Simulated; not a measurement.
# LaSiRu: what a guessed cell relaxes into

Where does this trial cell of LaSiRu go when cell and atoms are let free, and does the end survive a random kick?

Program: an electronic-structure code. Level of theory: DFT PBE, scalar-relativistic, plane waves, PAW. These are calculated values, not measurements.

**1. The structure to begin with**

Symmetry: Pmmm, No. 47, orthorhombic system. The conventional cell has a = 3.764 Å, b = 3.803 Å, c = 3.882 Å, α = 90.00°, β = 90.00°, γ = 90.00°. Around La (site symmetry mmm) lie 4 Ru at 2.68 Å. Si (site symmetry mmm) has 2 Ru at 1.94 Å as nearest neighbours. Around Ru (site symmetry mmm) lie 2 Si at 1.94 Å.

Coordinates:

```
La Si Ru
1.0
     3.76375    0.00000    0.00000
     0.00000    3.80291    0.00000
     0.00000    0.00000    3.88226
La Si Ru
1 1 1
Direct
  0.00000 0.00000 0.00000
  0.50000 0.50000 0.50000
  0.50000 0.50000 0.00000
```

Recipe of the guess: species swapped into a database cell of ErCoC (Pmmm, No. 47), with La on the Er sites, Si on the Co sites and Ru on the C sites. Its size is a rough estimate.

**2. A first look at the guess**

Input file input.yaml:

```yaml
crystal:
  lattice:
    - [3.7637518, 0.0, 0.0]
    - [0.0, 3.80291436, 0.0]
    - [0.0, 0.0, 3.88226167]
  atoms:
    - { symbol: La, position: [0.0, 0.0, 0.0] }
    - { symbol: Si, position: [0.5, 0.5, 0.5] }
    - { symbol: Ru, position: [0.5, 0.5, 0.0] }
basis:
  ecutwfc: 420
kpoints:
  mp_grid: { grid: [4, 4, 4] }
hamiltonian:
  xc: pbe
scf:
  occupations: { method: gaussian, width: 0.1 }
  lower_state_search: "off"
output:
  forces: true
  stress: true
  eigenvalues: true
```

Command:

```console
$ dft run input.yaml --threads 1 --pin off --max-ram 2560MiB --backend cpu --events-out ev --progress --plain --runs-dir out
```

What it wrote, cut to the lines that bear on the results:

```text
Warning: RAYON_NUM_THREADS=1 ignored (pool sized by the plan → 1); use --threads N
[...]
Pseudopotentials: kind: paw
Pseudopotential: La, paw, valence charge 11, recommended cutoff 420 eV (normal), La.paw
Pseudopotential: Si, paw, valence charge 4, recommended cutoff 420 eV (normal), Si.paw
Pseudopotential: Ru, paw, valence charge 16, recommended cutoff 420 eV (normal), Ru.paw
Functional definition: PBE
[...]
Crystal: 3 atoms, lattice volume = 55.568 Å³
Basis set: ecut = 420 eV, 1065 PW (Γ), exchange–correlation on 54×54×54 points (8 copies of the dense FFT grid, shifted against one another)
Bands: 20, of which v1, the nominal top of the filled ones, is band 16 counted from 1 (15 counted from 0)
Symmetry: 8 space group operations
[...]
E sigma→0 (E₀):  -12761.609892 eV
Entropy (-TS):   -0.021040 eV (-7.013 meV/atom)
Fermi energy:    15.985185 eV
[...]
--- Forces (eV/Å), atoms counted from 1 ---
  atom   1  La     0.00000000     0.00000000     0.00000000
  atom   2  Si     0.00000000     0.00000000     0.00000000
  atom   3  Ru     0.00000000     0.00000000     0.00000000
[...]
--- Stress (GPa, compression-positive) ---
       27.316615       0.000000       0.000000
        0.000000      27.265591       0.000000
        0.000000       0.000000     110.154868
  P = ⅓ Tr σ = 54.9124 GPa (549.124 kbar)
--- Band table (eV; the first three rows and the last of 27) ---
  k-point 0: bands = ["-56.4971", "-27.4426", "-26.4512", "-26.4433", "-16.0342", "0.3056", "0.3342", "0.3664", "5.6867", "10.9247", "11.9530", "12.1576", "12.3783", "12.4256", "15.5592", "16.1693", "16.2799", "16.8957", "18.7821", "18.8857"]
[...]
```

Wall time 2.5 s (1 thread of Arm Neoverse V1, shared host); peak memory 0.34 GiB.

The probe gives pressure 54.9 GPa, largest force 0.00 eV/Å, gap on this mesh none (metal). A cheap, loose relaxation comes first.

**3. Rough relaxation on the coarse mesh**

Changes to input.yaml since step 2:

```diff
@@ -22 +22,6 @@
   eigenvalues: true
+relax:
+  adjacent_minimum: "off"
+  f_tol: 0.04
+  max_steps: 70
+  cell: { stress_tol: 0.4 }
```

Command:

```console
$ dft run input.yaml --threads 1 --pin off --max-ram 2560MiB --backend cpu --events-out ev --progress --plain --runs-dir out
```

What it wrote:

```text
Warning: RAYON_NUM_THREADS=1 ignored (pool sized by the plan → 1); use --threads N
Engine: dft, aarch64-unknown-linux-gnu
[... 5 set-up lines as earlier in the session ...]
  parameter kappa = 0.804
  parameter beta = 0.06672455060314922
  exchange = pbe_x(kappa = kappa, mu = beta*pi^2/3)
  correlation = pbe_c(beta = beta)
Crystal: 3 atoms, lattice volume = 55.568 Å³
Basis set: ecut = 420 eV, 1065 PW (Γ), exchange–correlation on 54×54×54 points (8 copies of the dense FFT grid, shifted against one another)
Bands: 20, of which v1, the nominal top of the filled ones, is band 16 counted from 1 (15 counted from 0)
[... 1 set-up line as earlier in the session ...]
Space group: Pmmm (ITA 47), of the structure as read, at distance tolerance 3.8e-5 Å
k-points: 27 of 64
Non-local potential: La, projectors of the file, l = 0: 3, l = 1: 2, l = 2: 2, l = 3: 3
Non-local potential: Si, projectors of the file, l = 0: 2, l = 1: 2, l = 2: 2
Non-local potential: Ru, projectors of the file, l = 0: 3, l = 1: 2, l = 2: 2, l = 3: 1
PAW form: soft (Blöchl's): semilocal exchange-correlation on the pseudo side does not see the compensation charge
PAW one-centre angular grid: La, 590 points (default); XC on 64 Gauss nodes
PAW one-centre angular grid: Si, 110 points (default); XC on 64 Gauss nodes
PAW one-centre angular grid: Ru, 590 points (default); XC on 64 Gauss nodes
Initial density: superposition of atomic densities (neutral atoms: chi_scale 0, normalization atom), corrected by the library's trained network
Initial wavefunctions: pseudopotential atomic-orbital guess
Functional: x = pbe(κ = 0.804, μ = 0.2195149727645171), c = pbe(β = 0.06672455060314922)
SCF iter   1: F=—  HF=-12761.669005 eV  |F-HF|=—  |Δ(HF+E_count)|=         —  Δρ=1.79e-2  dr2=2.90e-1  ethr=1.77e-3  ⟨swp⟩=4.7  Hψ=2342  notcnv=0
preconditioner: auto → Kerker (q_TF=auto, 2.475 Å⁻¹)  [metal: Δε(μ)=0.034 eV  Ē_g=9.098 eV  σ=0.100 eV  W_gap=0.19  n_scr=18 (ndim 8)  ℏωp=22.8 eV  f_vac=0.000  D(μ)=3.47/eV (n_scr^D=32)]
SCF iter   2: F=—  HF=-12761.626508 eV  |F-HF|=—  |Δ(HF+E_count)|=   4.25e-2  Δρ=7.29e-3  dr2=2.96e-2  ethr=9.34e-4  ⟨swp⟩=3.0  Hψ=1035  notcnv=0  defer=10
SCF iter   3: F=—  HF=-12761.622177 eV  |F-HF|=—  |Δ(HF+E_count)|=   4.33e-3  Δρ=3.24e-3  dr2=8.02e-3  ethr=9.56e-5  ⟨swp⟩=2.3  Hψ=905  notcnv=0  defer=10
SCF iter   4: F=—  HF=-12761.620502 eV  |F-HF|=—  |Δ(HF+E_count)|=   1.68e-3  Δρ=8.55e-4  dr2=3.27e-4  ethr=2.59e-5  ⟨swp⟩=2.1  Hψ=929  notcnv=0  defer=10
SCF iter   5: F=—  HF=-12761.620489 eV  |F-HF|=—  |Δ(HF+E_count)|=   1.30e-5  Δρ=2.07e-4  dr2=3.01e-5  ethr=1.06e-6  ⟨swp⟩=2.4  Hψ=922  notcnv=0  defer=10
SCF iter   6: F=—  HF=-12761.620412 eV  |F-HF|=—  |Δ(HF+E_count)|=   7.70e-5  Δρ=5.03e-5  dr2=1.74e-6  ethr=9.70e-8  ⟨swp⟩=2.0  Hψ=839  notcnv=0  defer=10
SCF iter   7: F=-12761.620412 eV  HF=-12761.620412 eV  |F-HF|=7.61e-9  |Δ(HF+E_count)|=   2.80e-7  Δρ=1.15e-5  dr2=8.49e-8  ethr=3.23e-10  ⟨swp⟩=6.7  Hψ=2797  notcnv=0
SCF 1 converged in 7 iterations: F = -12761.620412 eV  dr2 = 8.49e-8
relax step   1: F+E_penalty+E_count = -12761.62041215 eV  Δ(F+E_penalty+E_count) = +0.000e0 eV  max|allowed force component| = 0.000e0 eV/Å  Δτ_max = 0.0000 Å  P = +54.912 GPa  Ω = 55.568 Å³  (7 SCF iters, dr2 threshold 1.00e-7 eV, accepted)
Crystal: 3 atoms, lattice volume = 60.050 Å³
Basis set: ecut = 420 eV, 1189 PW (Γ), exchange–correlation on 54×54×54 points (8 copies of the dense FFT grid, shifted against one another)
Initial density: handed on by an earlier stage of this run
Initial wavefunctions: those handed on with the density
iter 1 solved again at ethr=5.04e-5 eV; its pass at ethr=3.10e-3 eV (dr2=1.56e-2 eV) is discarded
SCF iter   1: F=—  HF=-12763.386108 eV  |F-HF|=—  |Δ(HF+E_count)|=         —  Δρ=5.73e-3  dr2=1.53e-2  ethr=5.04e-5  ⟨swp⟩=1.7  Hψ=4224  notcnv=0
preconditioner: auto → Kerker (q_TF=auto, 2.444 Å⁻¹)  [metal: Δε(μ)=0.061 eV  Ē_g=8.988 eV  σ=0.100 eV  W_gap=0.33  n_scr=18 (ndim 8)  ℏωp=22.0 eV  f_vac=0.000  D(μ)=3.55/eV (n_scr^D=30)]
SCF iter   2: F=—  HF=-12763.385790 eV  |F-HF|=—  |Δ(HF+E_count)|=   3.19e-4  Δρ=3.14e-3  dr2=5.33e-3  ethr=4.94e-5  ⟨swp⟩=2.1  Hψ=776  notcnv=0
SCF iter   3: F=—  HF=-12763.385754 eV  |F-HF|=—  |Δ(HF+E_count)|=   3.60e-5  Δρ=1.74e-3  dr2=2.19e-3  ethr=1.72e-5  ⟨swp⟩=2.0  Hψ=688  notcnv=0
SCF iter   4: F=—  HF=-12763.385573 eV  |F-HF|=—  |Δ(HF+E_count)|=   1.81e-4  Δρ=4.44e-4  dr2=1.95e-4  ethr=7.07e-6  ⟨swp⟩=2.1  Hψ=770  notcnv=0
SCF iter   5: F=—  HF=-12763.385495 eV  |F-HF|=—  |Δ(HF+E_count)|=   7.74e-5  Δρ=8.98e-5  dr2=6.24e-6  ethr=6.30e-7  ⟨swp⟩=2.1  Hψ=811  notcnv=0
SCF iter   6: F=—  HF=-12763.385497 eV  |F-HF|=—  |Δ(HF+E_count)|=   2.12e-6  Δρ=2.38e-5  dr2=4.75e-7  ethr=2.01e-8  ⟨swp⟩=2.1  Hψ=893  notcnv=0
SCF iter   7: F=-12763.385497 eV  HF=-12763.385497 eV  |F-HF|=4.23e-9  |Δ(HF+E_count)|=   1.78e-7  Δρ=6.19e-6  dr2=2.63e-8  ethr=9.68e-10  ⟨swp⟩=6.8  Hψ=2531  notcnv=0
SCF 2 converged in 7 iterations: F = -12763.385497 eV  dr2 = 2.63e-8
relax step   2: F+E_penalty+E_count = -12763.38549738 eV  Δ(F+E_penalty+E_count) = -1.765e0 eV  max|allowed force component| = 8.112e-29 eV/Å  Δτ_max = 0.0000 Å  P = +34.845 GPa  Ω = 60.050 Å³  energy of the carried Pulay correction = -1.245e-3 eV  (7 SCF iters, dr2 threshold 3.00e-7 eV, accepted)
Crystal: 3 atoms, lattice volume = 64.371 Å³
Basis set: ecut = 420 eV, 1279 PW (Γ), exchange–correlation on 54×54×54 points (8 copies of the dense FFT grid, shifted against one another)
iter 1 solved again at ethr=1.61e-5 eV; its pass at ethr=3.10e-3 eV (dr2=4.99e-3 eV) is discarded
SCF iter   1: F=—  HF=-12764.480669 eV  |F-HF|=—  |Δ(HF+E_count)|=         —  Δρ=3.77e-3  dr2=4.89e-3  ethr=1.61e-5  ⟨swp⟩=2.1  Hψ=4681  notcnv=0
preconditioner: auto → Kerker (q_TF=auto, 2.415 Å⁻¹)  [metal: Δε(μ)=0.068 eV  Ē_g=8.780 eV  σ=0.100 eV  W_gap=0.34  n_scr=18 (ndim 8)  ℏωp=21.2 eV  f_vac=0.000  D(μ)=2.45/eV (n_scr^D=18)]
SCF iter   2: F=—  HF=-12764.480800 eV  |F-HF|=—  |Δ(HF+E_count)|=   1.31e-4  Δρ=2.26e-3  dr2=2.09e-3  ethr=1.58e-5  ⟨swp⟩=1.0  Hψ=540  notcnv=0
SCF iter   3: F=—  HF=-12764.480904 eV  |F-HF|=—  |Δ(HF+E_count)|=   1.05e-4  Δρ=4.74e-4  dr2=1.88e-4  ethr=6.73e-6  ⟨swp⟩=2.1  Hψ=764  notcnv=0
SCF iter   4: F=—  HF=-12764.480879 eV  |F-HF|=—  |Δ(HF+E_count)|=   2.52e-5  Δρ=3.55e-4  dr2=1.36e-4  ethr=6.07e-7  ⟨swp⟩=2.0  Hψ=904  notcnv=0
SCF iter   5: F=—  HF=-12764.480871 eV  |F-HF|=—  |Δ(HF+E_count)|=   8.37e-6  Δρ=6.21e-5  dr2=3.30e-6  ethr=4.37e-7  ⟨swp⟩=2.1  Hψ=684  notcnv=0
SCF iter   6: F=-12764.480872 eV  HF=-12764.480872 eV  |F-HF|=3.38e-8  |Δ(HF+E_count)|=   1.25e-6  Δρ=1.57e-5  dr2=1.90e-7  ethr=9.68e-10  ⟨swp⟩=6.5  Hψ=3235  notcnv=0
SCF 3 converged in 6 iterations: F = -12764.480872 eV  dr2 = 1.90e-7
relax step   3: F+E_penalty+E_count = -12764.48087214 eV  Δ(F+E_penalty+E_count) = -1.095e0 eV  max|allowed force component| = 8.382e-30 eV/Å  Δτ_max = 0.0000 Å  P = +20.062 GPa  Ω = 64.371 Å³  energy of the carried Pulay correction = -2.390e-3 eV  (6 SCF iters, dr2 threshold 3.00e-7 eV, accepted)
[... 12 lines left out ...]
relax step   4: F+E_penalty+E_count = -12765.07425718 eV  Δ(F+E_penalty+E_count) = -5.934e-1 eV  max|allowed force component| = 6.732e-29 eV/Å  Δτ_max = 0.0000 Å  P = +8.792 GPa  Ω = 68.919 Å³  energy of the carried Pulay correction = -3.519e-3 eV  (7 SCF iters, dr2 threshold 3.00e-7 eV, accepted)
[... 11 lines left out ...]
relax step   5: F+E_penalty+E_count = -12765.24248338 eV  Δ(F+E_penalty+E_count) = -1.682e-1 eV  max|allowed force component| = 8.625e-29 eV/Å  Δτ_max = 0.0000 Å  P = +1.489 GPa  Ω = 72.919 Å³  energy of the carried Pulay correction = -4.438e-3 eV  (6 SCF iters, dr2 threshold 3.00e-7 eV, accepted)
[... 11 lines left out ...]
relax step   6: F+E_penalty+E_count = -12765.24831548 eV  Δ(F+E_penalty+E_count) = -5.832e-3 eV  max|allowed force component| = 3.445e-29 eV/Å  Δτ_max = 0.0000 Å  P = -0.074 GPa  Ω = 74.099 Å³  energy of the carried Pulay correction = -4.674e-3 eV  (6 SCF iters, dr2 threshold 3.00e-7 eV, accepted)
[... 11 lines left out ...]
relax step   7: F+E_penalty+E_count = -12765.29468998 eV  Δ(F+E_penalty+E_count) = -4.637e-2 eV  max|allowed force component| = 3.445e-29 eV/Å  Δτ_max = 0.0000 Å  P = +0.931 GPa  Ω = 74.099 Å³  stress off target by 2.32e0 GPa  SCF on the basis re-selected at this cell (its energy is not comparable with the rows above)  (6 SCF iters)
[... 13 lines left out ...]
relax step   8: F+E_penalty+E_count = -12765.29833839 eV  Δ(F+E_penalty+E_count) = -3.648e-3 eV  max|allowed force component| = 6.574e-29 eV/Å  Δτ_max = 0.0000 Å  P = +0.108 GPa  Ω = 74.663 Å³  energy of the carried Pulay correction = -1.106e-4 eV  (6 SCF iters, dr2 threshold 3.00e-7 eV, accepted)
iter 1 solved again at ethr=3.41e-7 eV; its pass at ethr=3.10e-3 eV (dr2=1.06e-4 eV) is discarded
SCF iter   1: F=—  HF=-12765.298364 eV  |F-HF|=—  |Δ(HF+E_count)|=         —  Δρ=1.21e-5  dr2=2.10e-8  ethr=3.41e-7  ⟨swp⟩=3.1  Hψ=3811  notcnv=0
eigensolver tolerance schedule: the retry pair's looser diagonalisation over-reported the residual by 5032.15 of it (diagonalisation noise at 1.24 of the residual, at the tolerance the schedule requests for it); recorded, not acted on — ethr = c·dr2/N_el stays at c = 1.0e-1
preconditioner: auto → Resta (q_TF=auto, 2.356 Å⁻¹)  ε∞=6.5  [insulator: Δε(μ)=0.270 eV  Ē_g=8.393 eV  σ=0.100 eV  W_gap=0.87  n_scr=18 (ndim 8)  ℏωp=19.7 eV  f_vac=0.000  D(μ)=0.79/eV (n_scr^D=2)  ε∞_Penn≈6.5]
SCF iter   2: F=—  HF=-12765.298418 eV  |F-HF|=—  |Δ(HF+E_count)|=   5.35e-5  Δρ=6.10e-6  dr2=6.11e-9  ethr=6.77e-11  ⟨swp⟩=3.1  Hψ=1251  notcnv=0
iter 3 did not close the SCF: its close was put off for the readings that it lacked (scf_convergence_deferred on its scf_iter line)
SCF iter   3: F=-12765.298418 eV  HF=-12765.298418 eV  |F-HF|=1.42e-10  |Δ(HF+E_count)|=   1.29e-8  Δρ=1.03e-6  dr2=8.93e-10  ethr=1.97e-11  ⟨swp⟩=2.0  Hψ=949  notcnv=0
iter 4 did not close the SCF: its close was put off for the readings that it lacked (scf_convergence_deferred on its scf_iter line)
SCF iter   4: F=-12765.298418 eV  HF=-12765.298418 eV  |F-HF|=6.18e-11  |Δ(HF+E_count)|=  3.75e-10  Δρ=4.75e-7  dr2=2.06e-10  ethr=2.88e-12  ⟨swp⟩=2.0  Hψ=674  notcnv=0
iter 5 did not close the SCF: its close was put off for the readings that it lacked (scf_convergence_deferred on its scf_iter line)
SCF iter   5: F=-12765.298418 eV  HF=-12765.298418 eV  |F-HF|=3.64e-11  |Δ(HF+E_count)|=  8.73e-11  Δρ=2.36e-7  dr2=7.37e-11  ethr=1.00e-12  ⟨swp⟩=2.4  Hψ=767  notcnv=0
SCF iter   6: F=-12765.298418 eV  HF=-12765.298418 eV  |F-HF|=3.64e-12  |Δ(HF+E_count)|=  1.82e-12  Δρ=5.64e-8  dr2=1.73e-12  ethr=1.00e-12  ⟨swp⟩=2.3  Hψ=1703  notcnv=0
SCF 9 converged in 6 iterations: F = -12765.298418 eV  dr2 = 1.73e-12
relax step   9: F+E_penalty+E_count = -12765.29841752 eV  Δ(F+E_penalty+E_count) = -7.913e-5 eV  max|allowed force component| = 6.837e-29 eV/Å  Δτ_max = 0.0000 Å  P = +0.106 GPa  Ω = 74.663 Å³  stress off target by 3.38e-1 GPa  SCF on the basis re-selected at this cell (its energy is not comparable with the rows above)  (6 SCF iters)
basis re-selected at this cell: Δ(F+E_penalty+E_count) = -7.913e-5 eV, ΔP = -0.002 GPa vs the last step (what re-selecting the basis moved, of the pressure what is left beyond the Pulay correction that the steps carried, after the strain that the cell walked since its last selection, with what the two solves' SCF thresholds leave and, on support functions, any second-order correction that the steps lacked; it is no measure of the basis error at this ecutwfc). This SCF's stress stands 3.38e-1 GPa from its target on what of the cell is left free (relax.cell.stress_tol is 4.00e-1 GPa) and its largest allowed force component is 6.84e-29 eV/Å (relax.f_tol is 4.00e-2 eV/Å): within both
SCF converged after 6 iterations
Free energy (F): -12765.298418 eV
Harris-Foulkes:  -12765.298418 eV  (|F-HF|=3.64e-12)
Internal energy: -12765.294477 eV  (E = F + TS)
E sigma→0 (E₀):  -12765.296447 eV
Entropy (-TS):   -0.003940 eV (-1.313 meV/atom)
Fermi energy:    10.890149 eV
--- Per-component energies (eV) ---
  E_band       = -256.725319
  E_kinetic    = 751.353036
  E_local      = -2953.891119  (includes V_loc(G=0)·N_el)
  E_nonlocal   = 468.953934
  E_hartree    = 1100.707981
  E_xc         = -384.898857
  E_vxc        = -433.230143  (∫ρ·V_xc dr)
  E_paw        = -9392.475120  (= ΣΔE_a)
  E_vpaw       = -291.326845  (= ΣTr[D̂ρ^β])
  E_aug_tail   = -0.000164  (compensation charges beyond the density's cutoff)
  E_ewald      = -2355.044168
  E_smearing   = -0.003940  (= −TS)
  E_closure    = -0.000000  (closes the sum)
  Σ components = -12765.298418   (vs F -12765.298418, Δ=0.00e0)
--- Forces (eV/Å), atoms counted from 1 ---
  atom   1  La     0.00000000     0.00000000     0.00000000
  atom   2  Si     0.00000000     0.00000000     0.00000000
  atom   3  Ru    -0.00000000     0.00000000     0.00000000
  max |Σ_I F_I| component: 9.78e-29 eV/Å
--- Stress (GPa, compression-positive) ---
       -0.016913       0.000000       0.000000
        0.000000      -0.003053       0.000000
        0.000000       0.000000       0.337563
  P = ⅓ Tr σ = 0.1059 GPa (1.059 kbar)
--- Band table (eV; the first three rows and the last of 27) ---
  k-point 0: bands = ["-60.8706", "-31.1956", "-30.8516", "-30.8513", "-21.1296", "-4.9556", "-4.7209", "-4.7206", "2.4601", "7.4941", "8.1436", "8.3296", "9.1138", "9.1148", "10.4392", "11.3525", "11.7916", "11.7938", "13.5538", "13.6442"]
  k-point 1: bands = ["-60.8704", "-31.1976", "-30.8516", "-30.8513", "-21.1272", "-5.0260", "-4.7159", "-4.7156", "3.0143", "7.5488", "8.1724", "8.2598", "8.3434", "8.6451", "8.6465", "12.6961", "12.7215", "12.7232", "13.3987", "13.6554"]
  k-point 2: bands = ["-60.8703", "-31.1995", "-30.8516", "-30.8513", "-21.1249", "-5.0941", "-4.7109", "-4.7105", "3.8965", "6.5608", "7.6058", "8.2038", "8.3148", "8.3163", "8.3575", "13.2458", "13.4466", "13.6215", "13.6219", "13.7247"]
  k-point 26: bands = ["-60.8699", "-31.1984", "-30.8592", "-30.8589", "-21.0664", "-5.0880", "-5.0874", "-4.9535", "4.8982", "6.9271", "6.9272", "7.0241", "8.8451", "9.3187", "10.3970", "12.4662", "12.4663", "13.4857", "13.4859", "13.5655"]
--- Relaxed structure (7 steps of the walk, 7 accepted, 2 SCFs on fresh bases) ---
  F+E_penalty+E_count = -12765.29841752 eV   max|allowed force component| = 6.837e-29 eV/Å   (the final SCF, on the basis selected at the relaxed cell)
  cell:  # Å, volume = 74.6635 Å³
    - [4.006492045608178, 0.0, 0.0]
    - [0.0, 4.00560813817642, 0.0]
    - [0.0, 0.0, 4.652383628327455]
  atoms:
    - { symbol: La, position: [6.4129673313963774e-37, 0.0, 0.0] }
    - { symbol: Si, position: [0.49999999999999994, 0.49999999999999994, 0.49999999999999994] }
    - { symbol: Ru, position: [0.49999999999999994, 0.49999999999999994, 0.0] }
```

It took 25 s on 1 thread of Arm Neoverse V1, shared host; peak memory 0.37 GiB.

Step by step:

| step | E - E(step 1) (eV/cell) | largest force component (eV/Å) | pressure (GPa) | volume (Å³) |
| --- | --- | --- | --- | --- |
| 1 | 0.0000 | 0.0000 | 54.91 | 55.57 |
| 2 | -1.7651 | 0.0000 | 34.84 | 60.05 |
| 3 | -2.8605 | 0.0000 | 20.06 | 64.37 |
| 4 | -3.4538 | 0.0000 | 8.79 | 68.92 |
| 5 | -3.6221 | 0.0000 | 1.49 | 72.92 |
| 6 | -3.6279 | 0.0000 | -0.07 | 74.10 |
| 7 | -3.6743 | 0.0000 | 0.93 | 74.10 |
| 8 | -3.6779 | 0.0000 | 0.11 | 74.66 |
| 9 | -3.6780 | 0.0000 | 0.11 | 74.66 |

Step 1 is the start. Steps 7, 9 each repeat the geometry before them on a plane-wave basis chosen anew, so the energy can jump there without any move.

|  | before | after | change |
| --- | --- | --- | --- |
| a (Å) | 3.764 | 4.006 | +6.4 % |
| b (Å) | 3.803 | 4.006 | +5.3 % |
| c (Å) | 3.882 | 4.652 | +19.8 % |
| volume (Å³/atom) | 18.52 | 24.89 | +34.4 % |
| shortest distance (Å) | 1.941 | 2.326 | +19.8 % |
| space group (0.01 Å) | Pmmm | P4/mmm | changed |

**4. Spin check on a coarse mesh**

Input file input.yaml:

```yaml
crystal:
  lattice:
    - [4.0060500919, 0.0, 0.0]
    - [0.0, 4.0060500919, 0.0]
    - [0.0, 0.0, 4.6523836283]
  atoms:
    - { symbol: La, position: [0.0, 0.0, 0.0] }
    - { symbol: Si, position: [0.5, 0.5, 0.5] }
    - { symbol: Ru, position: [0.5, 0.5, 0.0], spin: 1.0 }
basis:
  ecutwfc: 420
kpoints:
  mp_grid: { grid: [4, 4, 4] }
hamiltonian:
  xc: pbe
scf:
  occupations: { method: gaussian, width: 0.1 }
  lower_state_search: "off"
output:
  forces: true
  stress: true
  eigenvalues: true
  populations: true
magnetization:
  spin_polarized: true
```

Command:

```console
$ dft run input.yaml --threads 1 --pin off --max-ram 2560MiB --backend cpu --events-out ev --progress --plain --runs-dir out
```

What it wrote, cut to the lines that bear on the results:

```text
[...]
SCF converged after 15 iterations
Magnetization: -0.0000 μB (15.5000 up, 15.5000 down)
Absolute magnetization: 0.0000 μB (∫|ρ↑−ρ↓|, with the PAW one-centre terms)
Spin contamination: 0.0000 ħ² per cell (⟨S²⟩ above its minimum at these occupations)
[...]
--- Band table (eV; the first three rows and the last of 36) ---
  k-point 0 ↑: bands = ["-60.8706", "-31.1956", "-30.8515", "-30.8515", "-21.1296", "-4.9556", "-4.7207", "-4.7207", "2.4601", "7.4941", "8.1436", "8.3296", "9.1143", "9.1143", "10.4392", "11.3525", "11.7927", "11.7927", "13.5538", "13.6443"]
[...]
--- Löwdin populations: 3 sites ---
  site symbol       q [e]    m [muB]
     0     La     10.7579    -0.0000
     1     Si      4.1104     0.0000
     2     Ru     16.0454     0.0000
  spilling = 0.002783 (of n_electrons = 31.000000)
```

It took 7.4 s on 1 thread of Arm Neoverse V1, shared host; peak memory 0.36 GiB.

By site:

```csv
atom,Löwdin electrons
La1,10.76
Si2,4.11
Ru3,16.05
```

The same cell is solved with trial moments on Ru. The largest site moment that stays is 0.00 μB and the cell's total 0.00 μB. The workflow keeps spin only above 0.25 μB on a site, so the next run goes without spin.

(Part 1 of 3 ends here.)
